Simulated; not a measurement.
# NbRu: trial inputs, part 2 of 2

Aim: change settings of a sound input for NbRu at random, sound and unsound, see how each run ends, and step back from each failure until it runs.

DFT PBE, scalar-relativistic, plane waves, PAW for the reference; the trials change it, as their inputs show. Earlier steps stand in the parts before.

These settings were drawn at random to show what each does; none of the numbers is a converged property of the crystal.

The input of step 2, to which the differences refer:

```yaml
crystal:
  lattice:
    - [3.0, 0.0, 0.0]
    - [0.0, 3.0, 0.0]
    - [0.0, 0.0, 3.38]
  atoms:
    - { symbol: Nb, position: [0.0, 0.0, 0.0] }
    - { symbol: Ru, position: [0.5, 0.5, 0.5] }
basis:
  ecutwfc: 420
kpoints:
  mp_grid: { grid: [6, 6, 4] }
hamiltonian:
  xc: pbe
scf:
  occupations: { method: gaussian, width: 0.1 }
output:
  forces: true
  stress: true
  eigenvalues: true
```

## 7. Trial 4

Input file input.yaml:

```yaml
crystal:
  lattice:
    - [2.9429208789, 0.0, 0.0]
    - [0.0, 2.9429208789, 0.0]
    - [0.0, 0.0, 3.3156908569]
  atoms:
    - { symbol: Nb, position: [0.0, 0.0, 0.0] }
    - { symbol: Ru, position: [0.5, 0.5, 0.5] }
basis:
  ecutwfc: 180
kpoints:
  mp_grid: { grid: [6, 6, 4] }
hamiltonian:
  xc: pbe
  dispersion: ts
scf:
  occupations: { method: gaussian, width: 0.1 }
  max_iter: 81
output:
  forces: true
  stress: true
  eigenvalues: true
magnetization:
  spin_polarized: true
  initial_magnetization: 0.0
  spin_locking: { lock_magnetization: hard }
```

On the command line:

```bash
$ dft run input.yaml --threads 1 --pin off --max-ram 1331MiB --backend cpu --events-out ev --progress --plain --runs-dir out
```

Standard output:

```text
Error: YAML parse error: error: line 15 column 15: hamiltonian.dispersion: `ts` is not `none`, `rvv10`, `d3bj`, `d3bjatm`, `d4` or a map `{method: …, s8: …, a1: …, a2_bohr: …}` (numbers without units, a2 in bohr) or `{method: …, functional: …}`
  --> <input>:15:15
   |
13 | hamiltonian:
14 |   xc: pbe
15 |   dispersion: ts
   |               ^ hamiltonian.dispersion: `ts` is not `none`, `rvv10`, `d3bj`, `d3bjatm`, `d4` or a map `{method: …, s8: …, a1: …, a2_bohr: …}` (numbers without units, a2 in bohr) or `{method: …, functional: …}`
16 | scf:
17 |   occupations: { method: gaussian, width: 0.1 }
   |
```

It took 0.11 s on 1 thread, shared host; peak memory 0.05 GiB.

The program refuses the input.

## 8. Trial 4, with the dispersion correction set back

input.yaml: that of step 7 with these lines changed.

```diff
@@ -14,3 +14,2 @@
   xc: pbe
-  dispersion: ts
 scf:
```

On the command line:

```bash
$ dft run input.yaml --threads 1 --pin off --max-ram 1331MiB --backend cpu --events-out ev --progress --plain --runs-dir out
```

Standard output:

```text
Warning: basis.ecutwfc = 180 eV is below the records' recommended 420 eV, and the density's cutoff is lower with it unless basis.ecutrho_ratio is high enough to keep the records' density cutoff: compare with a run at a higher cutoff
Warning: output.stress: scf.convergence.dr2_threshold = 1e-7 eV (the SCF's general default) is looser than the 2e-10 eV advised for a printed stress (1e-10 eV for each atom of the cell: 2). What an SCF threshold leaves in a stress goes as its square root, and in the free energy as the threshold itself, and one threshold admits the most on a small cell: of the crystals measured, under no hybrid functional and no lock of the moments, on runs that ended without the residual-converged pass, on stresses that held no estimate of that error, the worst erred by over 100 MPa in a component at 1e-7 eV an atom and by under 5 at 1e-10. Set scf.convergence.dr2_threshold to 2e-10 eV or tighter. The threshold is an SCF's pass mark: one that does not reach it within its budget of iterations ends unconverged, or closes short of it on a stop that the run arms, and scf.convergence.dr2_threshold's page says what that costs each kind of run
Warning: RAYON_NUM_THREADS=1 ignored (pool sized by the plan → 1); use --threads N
Engine: dft, x86_64-unknown-linux-gnu
Pseudopotentials: kind: paw
Pseudopotential: Nb, paw, valence charge 13, recommended cutoff 420 eV (normal), Nb.paw
Pseudopotential: Ru, paw, valence charge 16, recommended cutoff 420 eV (normal), Ru.paw
Functional definition: PBE
  parameter kappa = 0.804
  parameter beta = 0.06672455060314922
  exchange = pbe_x(kappa = kappa, mu = beta*pi^2/3)
  correlation = pbe_c(beta = beta)
Crystal: 2 atoms, lattice volume = 28.716 Å³
Basis set: ecut = 180 eV, 155 PW (Γ), exchange–correlation on 30×30×30 points (8 copies of the dense FFT grid, shifted against one another)
Bands: 19, of which v1, the nominal top of the filled ones, is band 15 counted from 1 (14 counted from 0)
Symmetry: 16 space group operations
Space group: P4/mmm (ITA 123), of the structure as read, at distance tolerance 3.1e-5 Å
k-points: 30 of 144
Non-local potential: Nb, projectors of the file, l = 0: 3, l = 1: 2, l = 2: 2, l = 3: 1
Non-local potential: Ru, projectors of the file, l = 0: 3, l = 1: 2, l = 2: 2, l = 3: 1
PAW form: soft (Blöchl's): semilocal exchange-correlation on the pseudo side does not see the compensation charge
PAW one-centre angular grid: Nb, 590 points (default); XC on 64 Gauss nodes
PAW one-centre angular grid: Ru, 590 points (default); XC on 64 Gauss nodes
Initial density: superposition of atomic densities (chi_scale 0.1, normalization cell, long waves kept (reshape's long-wave potential 0.00 eV rms))
Initial wavefunctions: pseudopotential atomic-orbital guess
Functional: x = pbe(κ = 0.804, μ = 0.2195149727645171), c = pbe(β = 0.06672455060314922)
SCF iter   1: F=—  HF=-10415.813073 eV  |F-HF|=—  |Δ(HF+E_count)|=         —  Δρ=1.48e-1 (↑1.48e-1 ↓1.48e-1)  dr2=2.84e1  dr2_m=0.00e0  M=0.000 μB ∫|m|=0.000 μB  β_m=0.30  ethr=3.10e-3  ⟨swp⟩=4.5  Hψ=2411  notcnv=0
preconditioner: auto → none  [metal: Δε(μ)=0.035 eV  Ē_g=6.097 eV  σ=0.100 eV  W_gap=0.19  n_scr=6 (ndim 8)  ℏωp=25.0 eV  f_vac=0.000  D(μ)=3.05/eV (n_scr^D=40)  sad-step TF]
SCF iter   2: F=—  HF=-10410.808167 eV  |F-HF|=—  |Δ(HF+E_count)|=    5.00e0  Δρ=7.78e-2 (↑7.78e-2 ↓7.78e-2)  dr2=5.44e0  dr2_m=0.00e0  M=0.000 μB ∫|m|=0.000 μB  β_m=0.41  ethr=3.10e-3  ⟨swp⟩=2.0  Hψ=1365  notcnv=0  defer=13
SCF iter   3: F=—  HF=-10408.893139 eV  |F-HF|=—  |Δ(HF+E_count)|=    1.92e0  Δρ=3.94e-2 (↑3.94e-2 ↓3.94e-2)  dr2=2.61e0  dr2_m=0.00e0  M=0.000 μB ∫|m|=0.000 μB  β_m=0.37  ethr=3.10e-3  ⟨swp⟩=2.0  Hψ=1186  notcnv=0  defer=14
SCF iter   4: F=—  HF=-10408.493430 eV  |F-HF|=—  |Δ(HF+E_count)|=   4.00e-1  Δρ=8.84e-3 (↑8.84e-3 ↓8.84e-3)  dr2=8.43e-2  dr2_m=0.00e0  M=0.000 μB ∫|m|=0.000 μB  β_m=0.61  ethr=3.10e-3  ⟨swp⟩=2.0  Hψ=1001  notcnv=0  defer=15
SCF iter   5: F=—  HF=-10408.535343 eV  |F-HF|=—  |Δ(HF+E_count)|=   4.19e-2  Δρ=4.28e-3 (↑4.28e-3 ↓4.28e-3)  dr2=1.41e-2  dr2_m=0.00e0  M=0.000 μB ∫|m|=0.000 μB  β_m=0.54  ethr=2.91e-4  ⟨swp⟩=2.1  Hψ=994  notcnv=0  defer=12
SCF iter   6: F=—  HF=-10408.532206 eV  |F-HF|=—  |Δ(HF+E_count)|=   3.14e-3  Δρ=2.22e-3 (↑2.22e-3 ↓2.22e-3)  dr2=4.38e-3  dr2_m=0.00e0  M=0.000 μB ∫|m|=0.000 μB  β_m=0.75  ethr=4.85e-5  ⟨swp⟩=2.0  Hψ=846  notcnv=0  defer=12
SCF iter   7: F=—  HF=-10408.531025 eV  |F-HF|=—  |Δ(HF+E_count)|=   1.18e-3  Δρ=2.87e-4 (↑2.87e-4 ↓2.87e-4)  dr2=8.61e-5  dr2_m=0.00e0  M=0.000 μB ∫|m|=0.000 μB  β_m=0.70  ethr=1.51e-5  ⟨swp⟩=2.2  Hψ=792  notcnv=0  defer=12
SCF iter   8: F=—  HF=-10408.530997 eV  |F-HF|=—  |Δ(HF+E_count)|=   2.74e-5  Δρ=5.48e-5 (↑5.48e-5 ↓5.48e-5)  dr2=1.33e-6  dr2_m=0.00e0  M=0.000 μB ∫|m|=0.000 μB  β_m=0.75  ethr=2.97e-7  ⟨swp⟩=2.3  Hψ=805  notcnv=0  defer=12
SCF iter   9: F=-10408.530997 eV  HF=-10408.530997 eV  |F-HF|=4.33e-9  |Δ(HF+E_count)|=   1.36e-7  Δρ=4.65e-6 (↑4.65e-6 ↓4.65e-6)  dr2=1.18e-8  dr2_m=0.00e0  M=0.000 μB ∫|m|=0.000 μB  ethr=3.45e-10  ⟨swp⟩=3.5  Hψ=2154  notcnv=0
SCF 1 converged in 9 iterations: F = -10408.530997 eV  dr2 = 1.18e-8
SCF converged after 9 iterations
Stability checked in part: among states of this total moment a probe did not find this state unstable; a lower state of another moment was not looked for (fixed_total_moment; see scf.lower_state_search)
Magnetization: 0.0000 μB (14.5000 up, 14.5000 down)
Absolute magnetization: 0.0000 μB (∫|ρ↑−ρ↓|)
Spin contamination: 0.0000 ħ² per cell (⟨S²⟩ above its minimum at these occupations)
Per-site moments (μB) at R_I (Å): [(0.0, 1.0975014344768426), (0.0, 1.0975014344768426)]
Free energy (F): -10408.530997 eV
Harris-Foulkes:  -10408.530997 eV  (|F-HF|=4.33e-9)
Internal energy: -10408.519004 eV  (E = F + TS)
E sigma→0 (E₀):  -10408.525001 eV
Entropy (-TS):   -0.011993 eV (-5.996 meV/atom)
Fermi energy:    23.334684 (↑ 23.334684, ↓ 23.334684) eV
--- Per-component energies (eV) ---
  E_band       = -92.236044
  E_kinetic    = 947.293777
  E_local      = -1830.179784  (includes V_loc(G=0)·N_el)
  E_nonlocal   = 401.379638
  E_hartree    = 579.951607
  E_xc         = -376.793458
  E_vxc        = -466.627344  (∫ρ·V_xc dr)
  E_paw        = -6511.413598  (= ΣΔE_a)
  E_vpaw       = -304.004223  (= ΣTr[D̂ρ^β])
  E_aug_tail   = -0.004322  (compensation charges beyond the density's cutoff)
  E_ewald      = -3618.752864
  E_smearing   = -0.011993  (= −TS)
  E_closure    = 0.000000  (closes the sum)
  Σ components = -10408.530997   (vs F -10408.530997, Δ=0.00e0)
--- Forces (eV/Å), atoms counted from 1 ---
  atom   1  Nb    -0.00000000    -0.00000000     0.00000000
  atom   2  Ru     0.00000000     0.00000000     0.00000000
  max |Σ_I F_I| component: 4.14e-29 eV/Å
--- Stress (GPa, compression-positive) ---
       13.714524       0.000000       0.000000
        0.000000      13.714524       0.000000
        0.000000       0.000000      15.993172
  P = ⅓ Tr σ = 14.4741 GPa (144.741 kbar)
--- Band table (eV; the first three rows and the last of 60) ---
  k-point 0 ↑: bands = ["-53.2841", "-33.3321", "-21.4140", "-21.2782", "-21.2782", "-8.5821", "-8.3096", "-8.3096", "15.5660", "17.0883", "17.7612", "21.1756", "21.1756", "21.9858", "22.9912", "24.7847", "27.6047", "27.8680", "27.8680"]
  k-point 1 ↑: bands = ["-53.2789", "-33.3300", "-21.5378", "-21.2437", "-21.2437", "-8.7417", "-8.2857", "-8.2857", "16.7719", "17.9011", "18.3144", "21.3241", "21.3241", "21.8458", "22.3838", "24.6105", "25.5549", "25.5549", "26.9721"]
  k-point 2 ↑: bands = ["-53.2816", "-33.3273", "-21.6771", "-21.6771", "-21.3284", "-8.8357", "-8.4653", "-8.4653", "18.6367", "18.9015", "18.9312", "20.4442", "21.4262", "21.4262", "21.9546", "23.9763", "23.9763", "24.1015", "25.8651"]
  k-point 29 ↓: bands = ["-53.2586", "-33.1758", "-21.9728", "-21.9728", "-21.6789", "-9.1574", "-9.1574", "-8.8200", "18.9212", "19.7361", "19.9055", "19.9055", "20.6320", "20.6320", "22.5622", "23.7292", "26.5864", "28.0566", "31.5568"]
```

It took 7 s on 1 thread of an x86-64 CPU, shared host.

The SCF converged, but the job hit its time limit in the analysis after it, so its record is incomplete and it isn't used below.

The trial was not followed further.

## 9. Summary of the trials

What follows sums up all 2 parts.

```
trial                                                                            keys drawn  first outcome                   set back  last run, energy against the reference (per atom)  its CPU time
    1                               the wavefunction cutoff, the mixing, the density cutoff      converged                       none                                            152 meV           2 s
    2                                                                            the charge      converged                       none                                                n/a         2.9 s
    3             the wavefunction cutoff, the SCF limits, the k-points, the density cutoff        refused    the wavefunction cutoff                                           6.42 meV         4.2 s
    4  the structure, the dispersion correction, the wavefunction cutoff, the spin settings        refused  the dispersion correction                                                n/a           4 s
```

Of the 4 drawn inputs in this table 2 converged at once. Energies (at zero smearing) are compared only where functional, U, dispersion, potentials, charge, fields and number of atoms are the reference's. The inputs are trials, many of them unsound on purpose. Their numbers show the effect of the settings and aren't properties of the material.
